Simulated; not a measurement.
# TaRu: energy landscapes, part 3 of 4

Aim: for TaRu, disturb the structure and relax it again and break the symmetry and see whether a relaxation comes back.

DFT r2SCAN, scalar-relativistic, plane waves, PAW.

## (8) Relaxing from there

The input, input.yaml:

```yaml
crystal:
  lattice:
    - [3.1548630358, 0.0, 0.0]
    - [0.0, 3.1548630358, 0.0]
    - [0.0, 0.0, 3.1548630358]
  atoms:
    - { symbol: Ta, position: [0.4810335296, 0.533717447, 0.4556677115] }
    - { symbol: Ru, position: [0.0189664704, -0.033717447, 0.0443322885] }
basis:
  ecutwfc: 500
kpoints:
  mp_grid: { grid: [10, 10, 10] }
hamiltonian:
  xc: r2scan
scf:
  occupations: { method: gaussian, width: 0.15 }
output:
  forces: true
  stress: true
  eigenvalues: true
relax:
  adjacent_minimum: "off"
  f_tol: 0.01
  max_steps: 80
  cell: { stress_tol: 0.1 }
```

The run is started by

```
> dft run input.yaml --threads 1 --pin off --max-ram 2560MiB --backend cpu --events-out ev --progress --plain --runs-dir out
```

What it wrote:

```text
Warning: RAYON_NUM_THREADS=1 ignored (pool sized by the plan → 1); use --threads N
Engine: dft, x86_64-unknown-linux-gnu
Pseudopotentials: kind: paw
Pseudopotential: Ta, paw, valence charge 13, recommended cutoff 500 eV (meta_gga), Ta.paw
Pseudopotential: Ru, paw, valence charge 16, recommended cutoff 500 eV (meta_gga), Ru.paw
Functional definition: r2SCAN
  parameter k0 = 0.174
  parameter k1 = 0.065
  parameter a1 = 4.9479
  exchange = r2scan_x(k0 = k0, k1 = k1, a1 = a1)
  correlation = r2scan_c
Crystal: 2 atoms, lattice volume = 31.401 Å³
Basis set: ecut = 500 eV, 799 PW (Γ), exchange–correlation on 96×96×96 points (64 copies of the dense FFT grid, shifted against one another)
Bands: 19, of which v1, the nominal top of the filled ones, is band 15 counted from 1 (14 counted from 0)
Symmetry: 1 space group operations
Space group: P1 (ITA 1), of the structure as read, at distance tolerance 3.2e-5 Å
k-points: 504 of 1000 (time reversal used)
Non-local potential: Ta, projectors of the file, l = 0: 3, l = 1: 2, l = 2: 2, l = 3: 1
Non-local potential: Ru, projectors of the file, l = 0: 3, l = 1: 2, l = 2: 2, l = 3: 1
PAW form: soft (Blöchl's): semilocal exchange-correlation on the pseudo side does not see the compensation charge
PAW frozen core: Ta, regenerated for the run's functional (the file was generated under x = pbe(κ = 0.804, μ = 0.2195149727645171), c = pbe(β = 0.06672455060314922))
PAW frozen core: Ru, regenerated for the run's functional (the file was generated under x = pbe(κ = 0.804, μ = 0.2195149727645171), c = pbe(β = 0.06672455060314922))
PAW one-centre angular grid: Ta, 590 points (default); XC on 160 Gauss nodes
PAW one-centre angular grid: Ru, 590 points (default); XC on 160 Gauss nodes
Initial density: superposition of atomic densities (neutral atoms: chi_scale 0, normalization atom), corrected by the library's trained network
Initial wavefunctions: pseudopotential atomic-orbital guess
Functional: x = r2scan, c = r2scan; τ floored in thin density (d = 2e-4 eV/Å³)
SCF iter   1: F=—  HF=-15835.211002 eV  |F-HF|=—  |Δ(HF+E_count)|=         —  Δρ=1.47e-2  dr2=6.90e-2  dr2_τ=4.63e-2  ethr=1.77e-3  ⟨swp⟩=5.1  Hψ=43201  notcnv=0
preconditioner: auto → none  [metal: Δε(μ)=0.001 eV  Ē_g=6.115 eV  σ=0.150 eV  W_gap=0.00  n_scr=6 (ndim 8)  ℏωp=23.9 eV  f_vac=0.000  D(μ)=2.50/eV (n_scr^D=26)  sad-step TF]
SCF iter   2: F=—  HF=-15835.231640 eV  |F-HF|=—  |Δ(HF+E_count)|=   2.06e-2  Δρ=8.28e-3  dr2=3.43e-2  dr2_τ=7.63e-3  ethr=2.38e-4  ⟨swp⟩=1.8  Hψ=17829  notcnv=0
SCF iter   3: F=—  HF=-15835.229622 eV  |F-HF|=—  |Δ(HF+E_count)|=   2.02e-3  Δρ=4.06e-3  dr2=2.26e-3  dr2_τ=3.61e-4  ethr=1.18e-4  ⟨swp⟩=1.3  Hψ=10609  notcnv=0
SCF iter   4: F=—  HF=-15835.230428 eV  |F-HF|=—  |Δ(HF+E_count)|=   8.05e-4  Δρ=7.77e-4  dr2=1.24e-4  dr2_τ=1.09e-5  ethr=7.80e-6  ⟨swp⟩=2.3  Hψ=14736  notcnv=0
SCF iter   5: F=—  HF=-15835.230479 eV  |F-HF|=—  |Δ(HF+E_count)|=   5.10e-5  Δρ=2.27e-4  dr2=1.60e-5  dr2_τ=2.08e-6  ethr=4.29e-7  ⟨swp⟩=2.0  Hψ=12906  notcnv=0
SCF iter   6: F=—  HF=-15835.230484 eV  |F-HF|=—  |Δ(HF+E_count)|=   5.46e-6  Δρ=1.15e-4  dr2=5.65e-6  dr2_τ=2.88e-7  ethr=5.52e-8  ⟨swp⟩=2.1  Hψ=13783  notcnv=0
SCF iter   7: F=—  HF=-15835.230484 eV  |F-HF|=—  |Δ(HF+E_count)|=   1.70e-7  Δρ=2.79e-5  dr2=3.55e-7  dr2_τ=9.63e-9  ethr=1.95e-8  ⟨swp⟩=1.0  Hψ=9573  notcnv=0
SCF iter   8: F=-15835.230484 eV  HF=-15835.230484 eV  |F-HF|=7.00e-10  |Δ(HF+E_count)|=  6.02e-10  Δρ=3.43e-6  dr2=2.83e-9  dr2_τ=7.72e-10  ethr=3.45e-10  ⟨swp⟩=5.0  Hψ=35354  notcnv=0
SCF 1 converged in 8 iterations: F = -15835.230484 eV  dr2 = 2.83e-9
relax step   1: F+E_penalty+E_count = -15835.23048447 eV  Δ(F+E_penalty+E_count) = +0.000e0 eV  max|allowed force component| = 2.090e0 eV/Å  Δτ_max = 0.0000 Å  P = +11.719 GPa  Ω = 31.401 Å³  (8 SCF iters, dr2 threshold 1.00e-7 eV, accepted)
Crystal: 2 atoms, lattice volume = 31.345 Å³
Basis set: ecut = 500 eV, 791 PW (Γ), exchange–correlation on 96×96×96 points (64 copies of the dense FFT grid, shifted against one another)
Initial density: handed on by an earlier stage of this run
Initial wavefunctions: those handed on with the density
iter 1 solved again at ethr=8.16e-4 eV; its pass at ethr=3.10e-3 eV (dr2=2.37e-1 eV) is discarded
SCF iter   1: F=—  HF=-15834.858826 eV  |F-HF|=—  |Δ(HF+E_count)|=         —  Δρ=3.56e-2  dr2=2.37e-1  dr2_τ=4.77e0  ethr=8.16e-4  ⟨swp⟩=1.0  Hψ=60629  notcnv=0
preconditioner: auto → none  [metal: Δε(μ)=0.003 eV  Ē_g=5.928 eV  σ=0.150 eV  W_gap=0.01  n_scr=6 (ndim 8)  ℏωp=23.9 eV  f_vac=0.000  D(μ)=2.35/eV (n_scr^D=26)]
SCF iter   2: F=—  HF=-15835.619922 eV  |F-HF|=—  |Δ(HF+E_count)|=   7.61e-1  Δρ=1.80e-2  dr2=5.75e-2  dr2_τ=7.37e-3  ethr=8.16e-4  ⟨swp⟩=2.0  Hψ=19156  notcnv=0
SCF iter   3: F=—  HF=-15835.625610 eV  |F-HF|=—  |Δ(HF+E_count)|=   5.69e-3  Δρ=1.48e-2  dr2=8.37e-2  dr2_τ=7.92e-3  ethr=1.98e-4  ⟨swp⟩=2.0  Hψ=14677  notcnv=0
SCF iter   4: F=—  HF=-15835.621652 eV  |F-HF|=—  |Δ(HF+E_count)|=   3.96e-3  Δρ=8.85e-3  dr2=1.95e-2  dr2_τ=4.80e-3  ethr=1.98e-4  ⟨swp⟩=1.8  Hψ=12502  notcnv=0
SCF iter   5: F=—  HF=-15835.621952 eV  |F-HF|=—  |Δ(HF+E_count)|=   3.00e-4  Δρ=5.09e-3  dr2=5.25e-3  dr2_τ=2.63e-4  ethr=6.73e-5  ⟨swp⟩=1.0  Hψ=11174  notcnv=0
SCF iter   6: F=—  HF=-15835.622574 eV  |F-HF|=—  |Δ(HF+E_count)|=   6.22e-4  Δρ=2.01e-3  dr2=9.92e-4  dr2_τ=4.11e-5  ethr=1.81e-5  ⟨swp⟩=1.0  Hψ=9560  notcnv=0
SCF iter   7: F=—  HF=-15835.622650 eV  |F-HF|=—  |Δ(HF+E_count)|=   7.59e-5  Δρ=4.41e-4  dr2=5.34e-5  dr2_τ=1.57e-6  ethr=3.42e-6  ⟨swp⟩=1.2  Hψ=10032  notcnv=0
SCF iter   8: F=—  HF=-15835.622654 eV  |F-HF|=—  |Δ(HF+E_count)|=   4.52e-6  Δρ=7.29e-5  dr2=1.35e-6  dr2_τ=8.32e-8  ethr=1.84e-7  ⟨swp⟩=2.1  Hψ=13041  notcnv=0
SCF iter   9: F=-15835.622654 eV  HF=-15835.622654 eV  |F-HF|=2.26e-10  |Δ(HF+E_count)|=   1.18e-7  Δρ=1.35e-5  dr2=3.62e-8  dr2_τ=4.38e-9  ethr=6.90e-10  ⟨swp⟩=3.3  Hψ=42740  notcnv=0
SCF 2 converged in 9 iterations: F = -15835.622654 eV  dr2 = 3.62e-8
relax step   2: F+E_penalty+E_count = -15835.62265428 eV  Δ(F+E_penalty+E_count) = -3.922e-1 eV  max|allowed force component| = 2.775e-1 eV/Å  Δτ_max = 0.1537 Å  P = +1.724 GPa  Ω = 31.345 Å³  energy of the carried Pulay correction = +3.063e-5 eV  (9 SCF iters, dr2 threshold 2.00e-7 eV, accepted)
Crystal: 2 atoms, lattice volume = 31.525 Å³
Basis set: ecut = 500 eV, 801 PW (Γ), exchange–correlation on 96×96×96 points (64 copies of the dense FFT grid, shifted against one another)
iter 1 solved again at ethr=5.40e-5 eV; its pass at ethr=3.10e-3 eV (dr2=1.57e-2 eV) is discarded
SCF iter   1: F=—  HF=-15835.589458 eV  |F-HF|=—  |Δ(HF+E_count)|=         —  Δρ=9.68e-3  dr2=1.57e-2  dr2_τ=1.17e-1  ethr=5.40e-5  ⟨swp⟩=1.0  Hψ=59736  notcnv=0
preconditioner: auto → none  [metal: Δε(μ)=0.002 eV  Ē_g=5.891 eV  σ=0.150 eV  W_gap=0.01  n_scr=6 (ndim 8)  ℏωp=23.8 eV  f_vac=0.000  D(μ)=2.18/eV (n_scr^D=26)]
SCF iter   2: F=—  HF=-15835.703135 eV  |F-HF|=—  |Δ(HF+E_count)|=   1.14e-1  Δρ=6.05e-3  dr2=5.51e-3  dr2_τ=4.57e-4  ethr=5.40e-5  ⟨swp⟩=2.0  Hψ=17628  notcnv=0
SCF iter   3: F=—  HF=-15835.705622 eV  |F-HF|=—  |Δ(HF+E_count)|=   2.49e-3  Δρ=4.82e-3  dr2=9.61e-3  dr2_τ=7.57e-4  ethr=1.90e-5  ⟨swp⟩=2.0  Hψ=12936  notcnv=0
SCF iter   4: F=—  HF=-15835.706841 eV  |F-HF|=—  |Δ(HF+E_count)|=   1.22e-3  Δρ=5.33e-3  dr2=1.51e-2  dr2_τ=1.30e-3  ethr=1.90e-5  ⟨swp⟩=2.0  Hψ=13045  notcnv=0
SCF iter   5: F=—  HF=-15835.705211 eV  |F-HF|=—  |Δ(HF+E_count)|=   1.63e-3  Δρ=7.68e-4  dr2=1.67e-4  dr2_τ=6.09e-6  ethr=1.90e-5  ⟨swp⟩=2.2  Hψ=11953  notcnv=0
SCF iter   6: F=—  HF=-15835.705220 eV  |F-HF|=—  |Δ(HF+E_count)|=   9.34e-6  Δρ=1.50e-4  dr2=5.00e-6  dr2_τ=3.60e-7  ethr=5.75e-7  ⟨swp⟩=1.7  Hψ=12620  notcnv=0
SCF iter   7: F=-15835.705222 eV  HF=-15835.705222 eV  |F-HF|=5.07e-8  |Δ(HF+E_count)|=   1.54e-6  Δρ=2.91e-5  dr2=8.66e-8  dr2_τ=1.61e-8  ethr=6.90e-10  ⟨swp⟩=4.5  Hψ=47109  notcnv=0
SCF 3 converged in 7 iterations: F = -15835.705222 eV  dr2 = 8.66e-8
relax step   3: F+E_penalty+E_count = -15835.70522156 eV  Δ(F+E_penalty+E_count) = -8.257e-2 eV  max|allowed force component| = 1.925e-1 eV/Å  Δτ_max = 0.0094 Å  P = -0.411 GPa  Ω = 31.525 Å³  energy of the carried Pulay correction = -6.839e-5 eV  (7 SCF iters, dr2 threshold 2.00e-7 eV, accepted)
[... 13 lines left out ...]
relax step   4: F+E_penalty+E_count = -15835.70656594 eV  Δ(F+E_penalty+E_count) = -1.344e-3 eV  max|allowed force component| = 1.526e-2 eV/Å  Δτ_max = 0.0233 Å  P = +3.013 GPa  Ω = 31.140 Å³  energy of the carried Pulay correction = +1.447e-4 eV  (8 SCF iters, dr2 threshold 2.00e-7 eV, accepted)
[... 12 lines left out ...]
relax step   5: F+E_penalty+E_count = -15835.73460432 eV  Δ(F+E_penalty+E_count) = -2.804e-2 eV  max|allowed force component| = 5.908e-3 eV/Å  Δτ_max = 0.0022 Å  P = +0.283 GPa  Ω = 31.422 Å³  energy of the carried Pulay correction = -1.173e-5 eV  (7 SCF iters, dr2 threshold 2.00e-7 eV, accepted)
[... 10 lines left out ...]
relax step   6: F+E_penalty+E_count = -15835.73815435 eV  Δ(F+E_penalty+E_count) = -3.550e-3 eV  max|allowed force component| = 7.493e-4 eV/Å  Δτ_max = 0.0007 Å  P = -0.097 GPa  Ω = 31.460 Å³  energy of the carried Pulay correction = -3.244e-5 eV  (6 SCF iters, dr2 threshold 2.00e-7 eV, accepted)
[... 11 lines left out ...]
relax step   7: F+E_penalty+E_count = -15835.73831895 eV  Δ(F+E_penalty+E_count) = -1.646e-4 eV  max|allowed force component| = 2.094e-4 eV/Å  Δτ_max = 0.0001 Å  P = -0.033 GPa  Ω = 31.451 Å³  energy of the carried Pulay correction = -2.767e-5 eV  (6 SCF iters, dr2 threshold 2.00e-7 eV, accepted)
Basis set: ecut = 500 eV, 813 PW (Γ), exchange–correlation on 100×96×96 points (64 copies of the dense FFT grid, shifted against one another)
Initial wavefunctions: pseudopotential atomic-orbital guess (no wavefunctions were taken with the density)
iter 1 solved again at ethr=6.31e-8 eV; its pass at ethr=3.10e-3 eV (dr2=1.83e-5 eV) is discarded
SCF iter   1: F=—  HF=-15835.738491 eV  |F-HF|=—  |Δ(HF+E_count)|=         —  Δρ=4.95e-4  dr2=3.86e-6  dr2_τ=2.49e-5  ethr=6.31e-8  ⟨swp⟩=3.2  Hψ=70027  notcnv=0
preconditioner: auto → none  [metal: Δε(μ)=0.001 eV  Ē_g=5.896 eV  σ=0.150 eV  W_gap=0.00  n_scr=6 (ndim 8)  ℏωp=23.9 eV  f_vac=0.000  D(μ)=2.04/eV (n_scr^D=18)]
SCF iter   2: F=—  HF=-15835.738627 eV  |F-HF|=—  |Δ(HF+E_count)|=   1.37e-4  Δρ=2.44e-4  dr2=1.37e-6  dr2_τ=7.47e-6  ethr=1.33e-8  ⟨swp⟩=2.0  Hψ=15152  notcnv=0
SCF iter   3: F=—  HF=-15835.738679 eV  |F-HF|=—  |Δ(HF+E_count)|=   5.21e-5  Δρ=1.50e-4  dr2=8.83e-6  dr2_τ=1.54e-6  ethr=4.72e-9  ⟨swp⟩=2.0  Hψ=15435  notcnv=0  recentre
SCF iter   4: F=—  HF=-15835.738685 eV  |F-HF|=—  |Δ(HF+E_count)|=   5.10e-6  Δρ=3.29e-5  dr2=4.92e-8  dr2_τ=1.22e-7  ethr=4.72e-9  ⟨swp⟩=2.0  Hψ=13085  notcnv=0
SCF iter   5: F=—  HF=-15835.738686 eV  |F-HF|=—  |Δ(HF+E_count)|=   1.01e-6  Δρ=5.61e-6  dr2=3.83e-9  dr2_τ=1.08e-9  ethr=1.70e-10  ⟨swp⟩=2.0  Hψ=15895  notcnv=0
SCF iter   6: F=—  HF=-15835.738686 eV  |F-HF|=—  |Δ(HF+E_count)|=   1.11e-8  Δρ=1.03e-6  dr2=2.00e-10  dr2_τ=7.58e-11  ethr=1.32e-11  ⟨swp⟩=2.0  Hψ=16423  notcnv=0
SCF iter   7: F=-15835.738686 eV  HF=-15835.738686 eV  |F-HF|=3.64e-12  |Δ(HF+E_count)|=  9.46e-11  Δρ=2.92e-7  dr2=2.34e-11  dr2_τ=4.22e-12  ethr=1.00e-12  ⟨swp⟩=5.0  Hψ=35986  notcnv=0
SCF 8 converged in 7 iterations: F = -15835.738686 eV  dr2 = 2.34e-11
relax step   8: F+E_penalty+E_count = -15835.73868561 eV  Δ(F+E_penalty+E_count) = -3.667e-4 eV  max|allowed force component| = 2.095e-4 eV/Å  Δτ_max = 0.0000 Å  P = -0.034 GPa  Ω = 31.451 Å³  stress off target by 6.38e-2 GPa  SCF on the basis re-selected at this cell (its energy is not comparable with the rows above)  (7 SCF iters)
basis re-selected at this cell: Δ(F+E_penalty+E_count) = -3.667e-4 eV, ΔP = -0.001 GPa vs the last step (what re-selecting the basis moved, of the pressure what is left beyond the Pulay correction that the steps carried, after the strain that the cell walked since its last selection, with what the two solves' SCF thresholds leave and, on support functions, any second-order correction that the steps lacked; it is no measure of the basis error at this ecutwfc). The dense FFT grid was sized anew with the basis: this SCF ran on 25×24×24 points, the steps before it on 24×24×24, so part of this shift can come from that change (see relax.cell in the input reference). This SCF's stress stands 6.38e-2 GPa from its target on what of the cell is left free (relax.cell.stress_tol is 1.00e-1 GPa) and its largest allowed force component is 2.09e-4 eV/Å (relax.f_tol is 1.00e-2 eV/Å): within both
SCF converged after 7 iterations
Free energy (F): -15835.738686 eV
Harris-Foulkes:  -15835.738686 eV  (|F-HF|=3.64e-12)
Internal energy: -15835.715781 eV  (E = F + TS)
E sigma→0 (E₀):  -15835.727233 eV
Entropy (-TS):   -0.022905 eV (-11.452 meV/atom)
Fermi energy:    21.476980 eV
--- Per-component energies (eV) ---
  E_band       = -197.461693
  E_kinetic    = 881.372127
  E_local      = -1915.501795  (includes V_loc(G=0)·N_el)
  E_nonlocal   = 357.238148
  E_hartree    = 643.935541
  E_xc         = -389.095043
  E_vxc        = -489.619059  (∫ρ·V_xc dr)
  E_paw        = -11901.869807  (= ΣΔE_a)
  E_vpaw       = -348.885301  (= ΣTr[D̂ρ^β])
  E_aug_tail   = 0.000162  (compensation charges beyond the density's cutoff)
  E_vtau       = 30.062889  (kinetic-family band-sum trace: ∫τ·v_τ [+ j·A + Jᵃ·Aᵃ] dr)
  E_ewald      = -3510.727878
  E_core_change = -1.067236  (= ΣΔE_core)
  E_smearing   = -0.022905  (= −TS)
  E_closure    = -0.000000  (closes the sum)
  Σ components = -15835.738686   (vs F -15835.738686, Δ=0.00e0)
--- Forces (eV/Å), atoms counted from 1 ---
  atom   1  Ta    -0.00003206     0.00020942    -0.00017392
  atom   2  Ru     0.00002667    -0.00020948     0.00017390
  max |Σ_I F_I| component: 5.39e-6 eV/Å
--- Stress (GPa, compression-positive) ---
        0.010241      -0.002675       0.015582
       -0.002675      -0.061805       0.003813
        0.015582       0.003813      -0.050587
  P = ⅓ Tr σ = -0.0341 GPa (-0.341 kbar)
--- Band table (eV; the first three rows and the last of 504) ---
  k-point 0: bands = ["-53.6745", "-48.8541", "-22.8884", "-22.8445", "-22.8444", "-14.6197", "-14.4604", "-14.4603", "12.3442", "15.3237", "15.5818", "18.9557", "18.9567", "19.8915", "21.9530", "23.4695", "26.0385", "26.0920", "26.0928"]
  k-point 1: bands = ["-53.6729", "-48.8522", "-22.8851", "-22.8611", "-22.8422", "-14.6194", "-14.5110", "-14.4585", "12.6003", "15.4796", "15.7606", "18.8980", "19.0423", "19.8182", "21.9928", "23.3264", "24.8506", "25.3931", "25.9182"]
  k-point 2: bands = ["-53.6687", "-48.8470", "-22.9045", "-22.8764", "-22.8360", "-14.6420", "-14.6186", "-14.4536", "13.3251", "15.8884", "16.2690", "18.7666", "19.2872", "19.6419", "21.7756", "23.2404", "23.2560", "24.1836", "25.4500"]
  k-point 503: bands = ["-53.6407", "-48.8021", "-22.9970", "-22.9970", "-22.8907", "-14.9047", "-14.9046", "-14.7217", "17.2572", "17.7796", "17.7800", "18.0759", "18.7667", "18.7672", "21.1446", "21.9405", "25.4775", "26.9304", "29.6642"]
--- Relaxed structure (7 steps of the walk, 7 accepted, 1 SCFs on fresh bases) ---
  F+E_penalty+E_count = -15835.73868561 eV   max|allowed force component| = 2.095e-4 eV/Å   (the final SCF, on the basis selected at the relaxed cell)
  cell:  # Å, volume = 31.4510 Å³
    - [3.4043142040460643, 7.474109403919876e-5, -0.0004353575722837559]
    - [7.474109403919876e-5, 3.0395792541110844, -8.459009083970636e-5]
    - [-0.0004353575722837559, -8.459009083970636e-5, 3.039429288634546]
  atoms:
    - { symbol: Ta, position: [0.5000008776576068, 0.4999937028601936, 0.5000052299292005] }
    - { symbol: Ru, position: [-8.776576068159818e-7, 6.297139806146317e-6, -5.2299292006362985e-6] }
```

Wall time 6.4 min (1 thread of Intel Xeon Platinum 8488C (Sapphire Rapids), shared host); peak memory 0.85 GiB.

The steps of the relaxation:

```
step  E - E(step 1) (eV/cell)  largest force component (eV/Å)  pressure (GPa)  volume (Å³)
   1                   0.0000                          2.0899           11.72        31.40
   2                  -0.3922                          0.2775            1.72        31.35
   3                  -0.4747                          0.1925           -0.41        31.53
   4                  -0.4761                          0.0153            3.01        31.14
   5                  -0.5041                          0.0059            0.28        31.42
   6                  -0.5077                          0.0007           -0.10        31.46
   7                  -0.5078                          0.0002           -0.03        31.45
   8                  -0.5082                          0.0002           -0.03        31.45
```

Step 1 is the start. Step 8 repeats the geometry before it on a plane-wave basis chosen anew for that cell, so its energy need not be comparable with the rows above.

|  | before | after | change |
| --- | --- | --- | --- |
| a (Å) | 3.155 | 3.404 | +7.9 % |
| b (Å) | 3.155 | 3.040 | -3.7 % |
| c (Å) | 3.155 | 3.039 | -3.7 % |
| β (°) | 90.00 | 90.02 | 0.0 % |
| volume (Å³/atom) | 15.70 | 15.73 | +0.2 % |
| shortest distance (Å) | 2.381 | 2.741 | +15.1 % |
| space group (0.01 Å) | P1 | P4/mmm | changed |

## (9) The disturbance

All atoms moved at random, sigma 0.05 Å a component. Displacements in the unstrained cell, with the mean shift removed:

```tsv
atom	ux (Å)	uy (Å)	uz (Å)
Ta1	0.048	-0.030	-0.053
Ru2	-0.048	0.030	0.053
```

(Continued in part 4 of 4.)
